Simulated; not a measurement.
**Na2Al2O: a trial structure relaxed**

The task: take a trial cell of Na2Al2O to zero force and stress.

Program: an electronic-structure code. Level of theory: DFT PBE, scalar-relativistic, plane waves, PAW. These are calculated values, not measurements.

### 1 The structure to begin with

It takes space group P-6m2 (No. 187, hexagonal). The conventional cell has a = 3.638 Å, b = 3.638 Å, c = 7.362 Å, α = 90.00°, β = 90.00°, γ = 120.00°. Na (site symmetry 3m) has 6 Al at 2.59 Å and 3 O at 3.02 Å as nearest neighbours. Al (site symmetry -6m2) has 3 Al at 2.10 Å as nearest neighbours. Around O (site symmetry -6m2) lie 6 Na at 3.02 Å.

As a file:

```xyz
5
Lattice="3.6380 0.0000 0.0000 -1.8190 3.1506 0.0000 0.0000 0.0000 7.3622" Properties=species:S:1:pos:R:3 pbc="T T T"
Na    0.0000    2.1004    1.5126
Na    0.0000    2.1004    5.8496
Al    1.8190    1.0502    0.0000
Al    0.0000    0.0000    0.0000
O     0.0000    0.0000    3.6811
```

The cell is invented: species swapped into a database cell of La2Cu2I (P-6m2, No. 187), with Na on the La sites, Al on the Cu sites and O on the I sites. Its size is a rough estimate.

### 2 The guess as it stands, on a coarse mesh

input.yaml reads:

```yaml
crystal:
  lattice:
    - [3.63804748, 0.0, 0.0]
    - [-1.81902374, 3.15064153, 0.0]
    - [0.0, 0.0, 7.36224115]
  atoms:
    - { symbol: Na, position: [0.33333333, 0.66666667, 0.20546032] }
    - { symbol: Na, position: [0.33333333, 0.66666667, 0.79453968] }
    - { symbol: Al, position: [0.66666667, 0.33333333, 0.0] }
    - { symbol: Al, position: [0.0, 0.0, 0.0] }
    - { symbol: O, position: [0.0, 0.0, 0.5] }
basis:
  ecutwfc: 420
kpoints:
  mp_grid: { grid: [6, 6, 4] }
hamiltonian:
  xc: pbe
scf:
  occupations: { method: gaussian, width: 0.1 }
  lower_state_search: "off"
output:
  forces: true
  stress: true
  eigenvalues: true
```

The run is started by

```sh
dft run input.yaml --threads 1 --pin off --max-ram 2560MiB --backend cpu --events-out ev --progress --plain --runs-dir out
```

The program printed (excerpt; [...] marks lines left out):

```text
[...]
SCF converged after 10 iterations
Free energy (F): -4605.150531 eV
[...]
E sigma→0 (E₀):  -4605.132171 eV
Entropy (-TS):   -0.036721 eV (-7.344 meV/atom)
Fermi energy:    3.915799 eV
[...]
--- Forces (eV/Å), atoms counted from 1 ---
  atom   1  Na    -0.00000000    -0.00000000     5.14565821
  atom   2  Na     0.00000000    -0.00000000    -5.14565821
  atom   3  Al     0.00000000    -0.00000000     0.00000000
  atom   4  Al     0.00000000     0.00000000     0.00000000
  atom   5  O      0.00000000    -0.00000000     0.00000000
[...]
--- Stress (GPa, compression-positive) ---
       52.430624       0.000000       0.000000
       -0.000000      52.430624       0.000000
        0.000000       0.000000      13.168251
  P = ⅓ Tr σ = 39.3432 GPa (393.432 kbar)
--- Band table (eV; the first three rows and the last of 21) ---
  k-point 0: bands = ["-47.4286", "-47.4214", "-19.4265", "-19.3868", "-19.3868", "-19.3720", "-19.3720", "-19.3011", "-11.1273", "-5.4519", "0.6936", "3.6669", "4.0518", "4.0518", "5.4356", "5.4356", "6.5567", "7.6823", "7.6823", "11.2823"]
[...]
```

It took 4 s on 1 thread of Arm Neoverse V1, shared host; peak memory 0.33 GiB.

Read-out: pressure 39.3 GPa, largest force 5.15 eV/Å, gap on this mesh none (metal). A guess like this is first relaxed loosely on the coarse mesh.

### 3 Spin check on a coarse mesh

input.yaml: that of step 2 with these lines changed.

```diff
@@ -10,3 +10,3 @@
     - { symbol: Al, position: [0.0, 0.0, 0.0] }
-    - { symbol: O, position: [0.0, 0.0, 0.5] }
+    - { symbol: O, position: [0.0, 0.0, 0.5], spin: 1.0 }
 basis:
@@ -24 +24,4 @@
   eigenvalues: true
+  populations: true
+magnetization:
+  spin_polarized: true
```

The run is started by

```sh
dft run input.yaml --threads 1 --pin off --max-ram 2560MiB --backend cpu --events-out ev --progress --plain --runs-dir out
```

The program printed (excerpt; [...] marks lines left out):

```text
[...]
SCF converged after 21 iterations
Magnetization: 1.4007 μB (15.7003 up, 14.2997 down)
Absolute magnetization: 1.4523 μB (∫|ρ↑−ρ↓|, with the PAW one-centre terms)
Spin contamination: 0.0214 ħ² per cell (⟨S²⟩ above its minimum at these occupations)
[...]
        0.000000      51.749964       0.000000
        0.000000       0.000000      16.684168
  P = ⅓ Tr σ = 40.0614 GPa (400.614 kbar)
--- Band table (eV; the first three rows and the last of 42) ---
[... band rows left out ...]
[...]
--- Löwdin populations: 5 sites ---
  site symbol       q [e]    m [muB]
     0     Na      8.1820    -0.0195
     1     Na      8.1820    -0.0195
     2     Al      3.5074     0.1579
     3     Al      3.4665     0.0725
     4      O      6.5570     1.2143
  spilling = 0.003503 (of n_electrons = 30.000000)
```

Wall time 16 s (1 thread of Arm Neoverse V1, shared host); peak memory 0.36 GiB.

By site:

```tsv
atom	moment in the atom's sphere (μB)	Löwdin electrons
Na1	0.01	8.18
Na2	0.01	8.18
Al3	0.03	3.51
Al4	0.02	3.47
O5	1.17	6.56
```

The same cell is solved with trial moments on O. The largest site moment that stays is 1.17 μB and the cell's total 1.40 μB. 

(Part 1 of 3 ends here.)
